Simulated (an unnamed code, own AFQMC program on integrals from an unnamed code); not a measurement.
# CH₂Se (singlet): AFQMC on the coupled-cluster ladder at distance C1–Se2 = 2.831 Å, cc-pVDZ

How near does AFQMC come to the top of the ladder for CH₂Se (singlet)?

The runs use the unnamed code, Gaussian basis, and an in-house AFQMC program on its integrals; all values are calculated; cc-pVDZ, frozen cores.

Plan: PBE (unrestricted); r2SCAN (unrestricted); PBE0 (unrestricted); B3LYP (unrestricted); wB97M-V (unrestricted); B2PLYP (unrestricted); CCSD(T) on RHF; CCSDT(Q) on RHF; Phaseless AFQMC, CISD trial on RHF; UHF; CCSD(T) on UHF; CCSDT(Q) on UHF; Phaseless AFQMC, CISD trial on UHF; Phaseless AFQMC, single-determinant trial on UHF.

3 further runs of the same task are left out: 3 that didn't finish. Runs told in other sessions of the task aren't counted.

### Step 1. The geometry

The geometry derives from a PBE0/def2-TZVP stationary point (not a proven minimum). One bond is set to the value named and the two fragments are kept rigid. No spin-orbit coupling is included. The filled d shell of Se may be among the frozen orbitals whatever the setting's name suggests.

4 atoms, charge 0, spin multiplicity 1.

Atoms are counted from 1 here; the program's logs count them from 0.

Bond lengths: C1–H3 1.087 Å, C1–H4 1.087 Å. Angles: H3–C1–H4 116.4°.

### Step 2. PBE (unrestricted)

in.yaml reads:

```yaml
crystal:
  periodic: [false, false, false]
  atoms:
    - {symbol: C, position_ang: [0.000000, 0.000000, 2.391542]}
    - {symbol: Se, position_ang: [0.000000, 0.000000, -0.439458]}
    - {symbol: H, position_ang: [0.000000, 0.924142, 2.964234]}
    - {symbol: H, position_ang: [0.000000, -0.924142, 2.964234]}
basis:
  gaussian: {orbitals: cc-pVDZ}
magnetization: {spin_polarized: true, initial_magnetization: 0}
hamiltonian: {xc: {name: PBE}}
output: {orbitals: {seedname: orbitals}}
```

Started as:

```sh
$ dft run in.yaml --threads 1 --pin off --events-out ev --progress --plain --max-ram 1382MiB
```

Standard output:

```text
Functional definition: PBE
  name "PBE"
  cite "Perdew, Burke & Ernzerhof, Phys. Rev. Lett. 77, 3865 (1996) doi:10.1103/PhysRevLett.77.3865"
  parent pbe
  parameter kappa = 0.804
  parameter beta = 0.06672455060314922
  exchange = pbe_x(kappa = kappa, mu = beta*pi^2/3)
  correlation = pbe_c(beta = beta)
549 factors; integrals over basis functions are off by at most 1.4e-3 eV
mean field evaluation 1: about -66373.3693 eV, gradient 5.7e1 eV
mean field evaluation 2: about -66209.8208 eV, gradient 9.8e1 eV
mean field evaluation 4: about -66400.9149 eV, gradient 9.3e0 eV
mean field evaluation 8: about -66401.3572 eV, gradient 3.7e0 eV
mean field evaluation 16: about -66401.4480 eV, gradient 1.8e-5 eV
mean field evaluation 32: about -66401.8049 eV, gradient 2.0e0 eV
mean field evaluation 64: about -66401.8652 eV, gradient 1.2e0 eV
mean field evaluation 96: about -66401.5692 eV, gradient 1.7e0 eV
mean field evaluation 128: about -66401.5185 eV, gradient 1.4e0 eV
mean field evaluation 160: about -66401.5023 eV, gradient 2.6e0 eV
mean field -66401.87871715 eV, -2440.2240340453 hartree, gradient 4.6e-6 eV, S^2 1.019509; 18 other end points of the search recorded, 0 dependent functions left out
reference -66401.87874370 eV, -2440.2240350210 hartree; 21, 21 occupied and 30, 30 virtual orbitals, 549 factors
Total energy: -66401.87874370 eV, -2440.2240350210 hartree
```

Run time: 6.5 s. Hardware: 1 thread of Intel Xeon Platinum 8488C (Sapphire Rapids), shared host.

From the report: ⟨S²⟩ of the determinant 1.020 (pure singlet: 0.00). The determinant of PBE (⟨S²⟩ 1.02) is far from a pure spin state, so its energy mixes those of several spin states; that is harmless only where they are near-degenerate.

### Step 3. r2SCAN (unrestricted)

Edit in.yaml of step 2 so:

```diff
@@ -10,3 +10,2 @@
 magnetization: {spin_polarized: true, initial_magnetization: 0}
-hamiltonian: {xc: {name: PBE}}
-output: {orbitals: {seedname: orbitals}}
+hamiltonian: {xc: {name: r2SCAN}}
```

Same command.

Standard output, cut to the lines that bear on the results:

```text
Functional definition: r2SCAN
  name "r2SCAN"
  cite "Furness, Kaplan, Ning, Perdew & Sun, J. Phys. Chem. Lett. 11, 8208 (2020) doi:10.1021/acs.jpclett.0c02405"
  cite "Furness, Kaplan, Ning, Perdew & Sun, J. Phys. Chem. Lett. 11, 9248 (2020) doi:10.1021/acs.jpclett.0c03077"
  parent r2scan
[...]
549 factors; integrals over basis functions are off by at most 1.4e-3 eV
[...]
mean field -66412.29588267 eV, -2440.6068578172 hartree, gradient 1.5e-6 eV, S^2 1.379997; 15 other end points of the search recorded, 0 dependent functions left out
reference -66412.29589054 eV, -2440.6068581065 hartree; 21, 21 occupied and 30, 30 virtual orbitals, 549 factors
Total energy: -66412.29589054 eV, -2440.6068581065 hartree
```

Wall time 14 s (1 thread of Intel Xeon Platinum 8488C (Sapphire Rapids), shared host).

From the report: ⟨S²⟩ of the determinant 1.380 (pure singlet: 0.00). The determinant of r2SCAN (⟨S²⟩ 1.38) is far from a pure spin state, so its energy mixes those of several spin states; that is harmless only where they are near-degenerate.

### Step 4. PBE0 (unrestricted)

Edit in.yaml of step 3 so:

```diff
@@ -10,2 +10,3 @@
 magnetization: {spin_polarized: true, initial_magnetization: 0}
-hamiltonian: {xc: {name: r2SCAN}}
+hamiltonian: {xc: {name: PBE0}}
+output: {orbitals: {seedname: orbitals}}
```

Same command.

Standard output, cut to the lines that bear on the results:

```text
Functional definition: PBE0
  name "PBE0"
  cite "Adamo & Barone, J. Chem. Phys. 110, 6158 (1999) doi:10.1063/1.478522"
  cite "Perdew, Burke & Ernzerhof, Phys. Rev. Lett. 77, 3865 (1996) doi:10.1103/PhysRevLett.77.3865"
  parent pbe
[...]
549 factors; integrals over basis functions are off by at most 1.4e-3 eV
[...]
mean field -66404.07103943 eV, -2440.3046004033 hartree, gradient 6.7e-6 eV, S^2 1.432154; 9 other end points of the search recorded, 0 dependent functions left out
reference -66404.07105932 eV, -2440.3046011342 hartree; 21, 21 occupied and 30, 30 virtual orbitals, 549 factors
Total energy: -66404.07105932 eV, -2440.3046011342 hartree
```

It took 7 s on 1 thread of Intel Xeon Platinum 8488C (Sapphire Rapids), shared host.

From the report: ⟨S²⟩ of the determinant 1.432 (pure singlet: 0.00). The determinant of PBE0 (⟨S²⟩ 1.43) is far from a pure spin state, so its energy mixes those of several spin states; that is harmless only where they are near-degenerate.

### Step 5. B3LYP (unrestricted)

Edit in.yaml of step 4 so:

```diff
@@ -10,3 +10,2 @@
 magnetization: {spin_polarized: true, initial_magnetization: 0}
-hamiltonian: {xc: {name: PBE0}}
-output: {orbitals: {seedname: orbitals}}
+hamiltonian: {xc: {name: B3LYP}}
```

Same command.

Standard output, cut to the lines that bear on the results:

```text
Functional definition: B3LYP
  name "B3LYP"
  cite "Stephens, Devlin, Chabalowski & Frisch, J. Phys. Chem. 98, 11623 (1994) doi:10.1021/j100096a001"
  cite "Becke, Phys. Rev. A 38, 3098 (1988) doi:10.1103/PhysRevA.38.3098"
  cite "Lee, Yang & Parr, Phys. Rev. B 37, 785 (1988) doi:10.1103/PhysRevB.37.785"
  cite "Vosko, Wilk & Nusair, Can. J. Phys. 58, 1200 (1980) doi:10.1139/p80-159"
[...]
549 factors; integrals over basis functions are off by at most 1.4e-3 eV
[...]
mean field -66414.27755951 eV, -2440.6796830977 hartree, gradient 8.9e-6 eV, S^2 1.288296; 6 other end points of the search recorded, 0 dependent functions left out
reference -66414.27775749 eV, -2440.6796903734 hartree; 21, 21 occupied and 30, 30 virtual orbitals, 549 factors
Total energy: -66414.27775749 eV, -2440.6796903734 hartree
```

It took 4.8 s on 1 thread of Intel Xeon Platinum 8488C (Sapphire Rapids), shared host.

From the report: ⟨S²⟩ of the determinant 1.288 (pure singlet: 0.00). The determinant of B3LYP (⟨S²⟩ 1.29) is far from a pure spin state, so its energy mixes those of several spin states; that is harmless only where they are near-degenerate.

### Step 6. wB97M-V (unrestricted)

Edit in.yaml of step 5 so:

```diff
@@ -10,2 +10,3 @@
 magnetization: {spin_polarized: true, initial_magnetization: 0}
-hamiltonian: {xc: {name: B3LYP}}
+hamiltonian: {xc: {name: wB97M-V}}
+output: {orbitals: {seedname: orbitals}}
```

Launched as before.

Standard output, cut to the lines that bear on the results:

```text
Functional definition: wB97M-V
  name "wB97M-V"
  cite "Mardirossian & Head-Gordon, J. Chem. Phys. 144, 214110 (2016) doi:10.1063/1.4952647"
  cite "Becke, J. Chem. Phys. 107, 8554 (1997) doi:10.1063/1.475007"
  cite "Vydrov & Van Voorhis, J. Chem. Phys. 133, 244103 (2010) doi:10.1063/1.3521275"
  # Of w^i u^j: cxij and so on, Table III.
[...]
  gx(w, u) = 1 - cx + cx01*u + cx10*w
  gss(w, u) = css00 + css04*u^4 + css10*w + css20*w^2 + css43*w^4*u^3
  gos(w, u) = cos00 + cos10*w + (cos20 + cos21*u)*w^2 + (cos60 + cos61*u)*w^6
[...]
      + integral(e_c_pw_mod_opposite_spin*gos(b97_w_opposite, b97_u_opposite)) + vv10(b, c)
549 factors; integrals over basis functions are off by at most 1.4e-3 eV
149 factors; integrals over basis functions are off by at most 8.3e-6 eV
[...]
mean field -66408.72432155 eV, -2440.4756053669 hartree, gradient 7.8e-7 eV, S^2 1.502866; 5 other end points of the search recorded, 0 dependent functions left out
reference -66408.72435098 eV, -2440.4756064483 hartree; 21, 21 occupied and 30, 30 virtual orbitals, 549 factors
Total energy: -66408.72435098 eV, -2440.4756064483 hartree
```

Wall time 22 s (1 thread of Intel Xeon Platinum 8488C (Sapphire Rapids), shared host).

From the report: ⟨S²⟩ of the determinant 1.503 (pure singlet: 0.00). The determinant of wB97M-V (⟨S²⟩ 1.50) is far from a pure spin state, so its energy mixes those of several spin states; that is harmless only where they are near-degenerate.

### Step 7. B2PLYP (unrestricted)

Edit in.yaml of step 6 so:

```diff
@@ -10,3 +10,3 @@
 magnetization: {spin_polarized: true, initial_magnetization: 0}
-hamiltonian: {xc: {name: wB97M-V}}
-output: {orbitals: {seedname: orbitals}}
+hamiltonian: {xc: {name: B2PLYP}}
+correlation: {electrons: outside_noble_gas}
```

The command is unchanged.

Standard output, cut to the lines that bear on the results:

```text
Functional definition: B2PLYP
  name "B2PLYP"
  cite "Grimme, J. Chem. Phys. 124, 034108 (2006) doi:10.1063/1.2148954"
  cite "Becke, Phys. Rev. A 38, 3098 (1988) doi:10.1103/PhysRevA.38.3098"
  cite "Lee, Yang & Parr, Phys. Rev. B 37, 785 (1988) doi:10.1103/PhysRevB.37.785"
[...]
549 factors; integrals over basis functions are off by at most 1.4e-3 eV
[...]
mean field -66398.67365334 eV, -2440.1062501228 hartree, gradient 7.3e-8 eV, S^2 1.634051; 9 other end points of the search recorded, 0 dependent functions left out
15 core orbitals not correlated: weight in the atoms' cores, before any rotation towards them, 1.000 or more for the frozen orbitals, at most 0.000 for the correlated occupied ones
reference -66398.67377976 eV, -2440.1062547687 hartree; 6, 6 occupied and 30, 30 virtual orbitals, 549 factors
second order -6.03148351 eV of doubles, -0.00000000 eV of singles
Total energy: -66400.30228031 eV, -2440.1661010600 hartree
```

It took 9 s on 1 thread of Intel Xeon Platinum 8488C (Sapphire Rapids), shared host.

From the report: ⟨S²⟩ of the determinant 1.634 (pure singlet: 0.00). The determinant of B2PLYP (⟨S²⟩ 1.63) is far from a pure spin state, so its energy mixes those of several spin states; that is harmless only where they are near-degenerate.

### Step 8. CCSD(T) on RHF

Edit in.yaml of step 7 so:

```diff
@@ -9,4 +9,3 @@
   gaussian: {orbitals: cc-pVDZ}
-magnetization: {spin_polarized: true, initial_magnetization: 0}
-hamiltonian: {xc: {name: B2PLYP}}
-correlation: {electrons: outside_noble_gas}
+magnetization: {spin_polarized: false}
+correlation: {method: ccsd_t, electrons: outside_noble_gas, hamiltonian_folder: ham}
```

Same command.

Standard output, cut to the lines that bear on the results:

```text
Functional definition: HF
  name "HF"
  cite "Fock, Z. Phys. 61, 126 (1930) doi:10.1007/BF01340294"
  parent pbe
[...]
549 factors; integrals over basis functions are off by at most 1.4e-3 eV
[...]
mean field -66358.74076978 eV, -2438.6387437194 hartree, gradient 5.5e-6 eV, S^2 0.000000; 3 other end points of the search recorded, 0 dependent functions left out; unrestricted orbitals would lower it
determinant -66358.74076978 eV, -2438.6387437194 hartree, with singles and doubles -66365.51600276 eV, -2438.8877289390 hartree
determinant -66356.53160249 eV, -2438.5575583189 hartree, with singles and doubles -66363.50362385 eV, -2438.8137753779 hartree
determinant -66356.45664719 eV, -2438.5548037626 hartree, with singles and doubles -66363.36357812 eV, -2438.8086287925 hartree
unrestricted determinant -66360.03622523 eV, -2438.6863508290 hartree, S^2 1.6333
15 core orbitals not correlated: weight in the atoms' cores, before any rotation towards them, 1.000 or more for the frozen orbitals, at most 0.000 for the correlated occupied ones
reference -66358.74076978 eV, -2438.6387437194 hartree; 6, 6 occupied and 30, 30 virtual orbitals, 549 factors
second order -5.49610001 eV of doubles, -0.00000000 eV of singles
cycle   1  -6.78264047 eV  change   -7.4e-3 eV  update   4.2e-2
[...]
cycle  31  -6.37328910 eV  change    2.0e-6 eV  update   2.7e-6
perturbative correction -0.48584820 eV, -0.0178545919 hartree
WARN: the results are in doubt because among natural orbitals full CI differs from the method by -1.912 eV
Total energy: -66365.59990707 eV, -2438.8908123656 hartree
In doubt: among natural orbitals full CI differs from the method by -1.912 eV
```

It took 2.3 s on 1 thread of Intel Xeon Platinum 8488C (Sapphire Rapids), shared host.

From the report: correlation -6.8591 eV; T1 0.114; largest double amplitude 0.25. Mind the lines of doubt at the end of the log.

This run also writes the integrals to the folder ham.

### Step 9. CCSDT(Q) on RHF

Edit in.yaml of step 8 so:

```diff
@@ -10,2 +10,2 @@
 magnetization: {spin_polarized: false}
-correlation: {method: ccsd_t, electrons: outside_noble_gas, hamiltonian_folder: ham}
+correlation: {method: ccsdt_q, electrons: outside_noble_gas}
```

Launched as before.

Standard output, cut to the lines that bear on the results:

```text
Functional definition: HF
  name "HF"
  cite "Fock, Z. Phys. 61, 126 (1930) doi:10.1007/BF01340294"
  parent pbe
[...]
955 factors; integrals over basis functions are off by at most 2.1e-7 eV
[...]
mean field -66358.74081380 eV, -2438.6387453373 hartree, gradient 1.1e-6 eV, S^2 0.000000; 3 other end points of the search recorded, 0 dependent functions left out; unrestricted orbitals would lower it
[...]
determinant -66358.74081380 eV, -2438.6387453373 hartree, with singles and doubles -66365.51605274 eV, -2438.8877307758 hartree
determinant -66356.53164009 eV, -2438.5575597009 hartree, with singles and doubles -66363.50366201 eV, -2438.8137767806 hartree
determinant -66356.45668010 eV, -2438.5548049720 hartree, with singles and doubles -66363.36363754 eV, -2438.8086309760 hartree
unrestricted determinant -66360.03626325 eV, -2438.6863522265 hartree, S^2 1.6332
15 core orbitals not correlated: weight in the atoms' cores, before any rotation towards them, 1.000 or more for the frozen orbitals, at most 0.000 for the correlated occupied ones
reference -66358.74081380 eV, -2438.6387453373 hartree; 6, 6 occupied and 30, 30 virtual orbitals, 955 factors
second order -5.49611764 eV of doubles, -0.00000000 eV of singles
cycle   1  -6.31074008 eV  change   -8.1e-1 eV  update   9.8e-2
[...]
cycle  39  -6.68215768 eV  change    3.8e-7 eV  update   1.3e-6
perturbative correction -0.02495253 eV, -0.0009169885 hartree
WARN: the results are in doubt because among natural orbitals full CI differs from the method by -1.809 eV
Total energy: -66365.44792401 eV, -2438.8852270910 hartree
In doubt: among natural orbitals full CI differs from the method by -1.809 eV
```

It took 10 s on 1 thread of Intel Xeon Platinum 8488C (Sapphire Rapids), shared host.

From the report: correlation -6.7071 eV; T1 0.051; largest double amplitude 0.17. Mind the lines of doubt at the end of the log.

### Step 10. Phaseless AFQMC, CISD trial on RHF

It reads the integrals that the CCSD(T) run on this determinant wrote.

Started as:

```sh
$ afqmc ham --method phaseless --trial cisd --walkers 60 --populations 1 --least-time 40 --time-step 0.005 --steps-per-block 50 --equilibration-blocks 40 --max-blocks 300 --target-error 0.00084 --factor-cut 1e-05 --seed 8610 --release-times 0.24,0.51,0.99,1.62,2.4 --release-step 0.03 --release-every 4 --taylor-order 6
```

Standard output:

```text
orbitals 36  electrons 6 6  factors 258 of 549
reference energy -2438.63874372 Eh
CCSD correlation -0.23421393 Eh in 25 cycles, weight of the determinant in the CISD state 0.5900
energy of the start -2438.872958 Eh
 block  time / (1/Eh)  mean weight  energy / Eh
     1     0.250  1.0005  -2438.868743
     2     0.500  0.9990  -2438.870339
     3     0.750  1.0001  -2438.872130
     4     1.000  1.0032  -2438.873263
     5     1.250  0.9993  -2438.872929
     6     1.500  0.9990  -2438.873051
     7     1.750  0.9980  -2438.876426
     8     2.000  0.9981  -2438.876999
     9     2.250  0.9994  -2438.871329
    10     2.500  0.9989  -2438.875217
    17     4.250  1.0015  -2438.877408
    25     6.250  0.9998  -2438.879093
    33     8.250  1.0006  -2438.864949
    41    10.250  1.0000  -2438.870173
    49    12.250  1.0043  -2438.903572
    57    14.250  0.9993  -2438.882343
    65    16.250  0.9998  -2438.914264
    73    18.250  1.0006  -2438.864382
    81    20.250  1.0026  -2438.866565
    89    22.250  1.0033  -2438.888795
    97    24.250  1.0023  -2438.910379
   105    26.250  1.0008  -2438.851326
   113    28.250  0.9987  -2438.891054
   121    30.250  0.9982  -2438.893409
   129    32.250  1.0001  -2438.864677
   137    34.250  1.0034  -2438.889535
   145    36.250  1.0042  -2438.930325
   153    38.250  1.0006  -2438.910011
   161    40.250  0.9987  -2438.900862
   169    42.250  0.9895  -2438.941072
   177    44.250  1.0018  -2438.908355
   185    46.250  0.9978  -2438.883872
   193    48.250  1.0022  -2438.922936
   201    50.250  1.0011  -2438.901672
   209    52.250  1.0025  -2438.878808
   217    54.250  1.0012  -2438.886305
   225    56.250  1.0001  -2438.900448
   233    58.250  1.0025  -2438.967500
   241    60.250  0.9977  -2438.847910
   249    62.250  0.9976  -2438.839901
   257    64.250  0.9994  -2438.881412
   265    66.250  0.9971  -2438.893074
   273    68.250  1.0024  -2438.908819
   281    70.250  0.9991  -2438.862336
   289    72.250  0.9996  -2438.943160
   297    74.250  1.0011  -2438.848738
   305    76.250  0.9999  -2438.895525
   313    78.250  1.0030  -2438.922185
   321    80.250  1.0024  -2438.905465
   329    82.250  1.0020  -2438.916477
   337    84.250  0.9944  -2438.827838
blocks merged  error / Eh  count
     1  0.001760  300
     2  0.002135  150
     4  0.002647  75
     8  0.002924  37
    16  0.003242  18
    32  0.002234  9
released: time / (1/Eh)  energy / Eh  error  mean overlap
  0.24  -2438.892887  0.005409  0.9994
  0.51  -2438.898551  0.006774  0.9970
  0.99  -2438.899551  0.006678  0.9844
  1.62  -2438.901901  0.010236  0.9999
  2.40  -2438.906057  0.014881  1.0283
energy -2438.891936 +/- 0.003242 Eh
```

Energy -66365.6305 ± 0.0882 eV. The run doesn't count as converged. Caveats: constraint bias not in the error; error above the target; large difference.

### Step 11. UHF

Edit in.yaml of step 9 so:

```diff
@@ -9,3 +9,4 @@
   gaussian: {orbitals: cc-pVDZ}
-magnetization: {spin_polarized: false}
-correlation: {method: ccsdt_q, electrons: outside_noble_gas}
+magnetization: {spin_polarized: true, initial_magnetization: 0}
+hamiltonian: {xc: hf}
+output: {orbitals: {seedname: orbitals}}
```

Started as:

```sh
$ dft run in.yaml --threads 1 --pin off --events-out ev --progress --plain --max-ram 1382MiB
```

Standard output, cut to the lines that bear on the results:

```text
Functional definition: HF
  name "HF"
  cite "Fock, Z. Phys. 61, 126 (1930) doi:10.1007/BF01340294"
  parent pbe
[...]
549 factors; integrals over basis functions are off by at most 1.4e-3 eV
[...]
mean field -66361.14593187 eV, -2438.7271317961 hartree, gradient 2.7e-6 eV, S^2 1.826180; 8 other end points of the search recorded, 0 dependent functions left out
reference -66361.14593187 eV, -2438.7271317961 hartree; 21, 21 occupied and 30, 30 virtual orbitals, 549 factors
Total energy: -66361.14593187 eV, -2438.7271317961 hartree
```

Wall time 3.4 s (1 thread of Intel Xeon Platinum 8488C (Sapphire Rapids), shared host).

From the report: ⟨S²⟩ of the determinant 1.826 (pure singlet: 0.00). The determinant of HF (⟨S²⟩ 1.83) is far from a pure spin state, so its energy mixes those of several spin states; that is harmless only where they are near-degenerate.

[end of part 1 of 2]
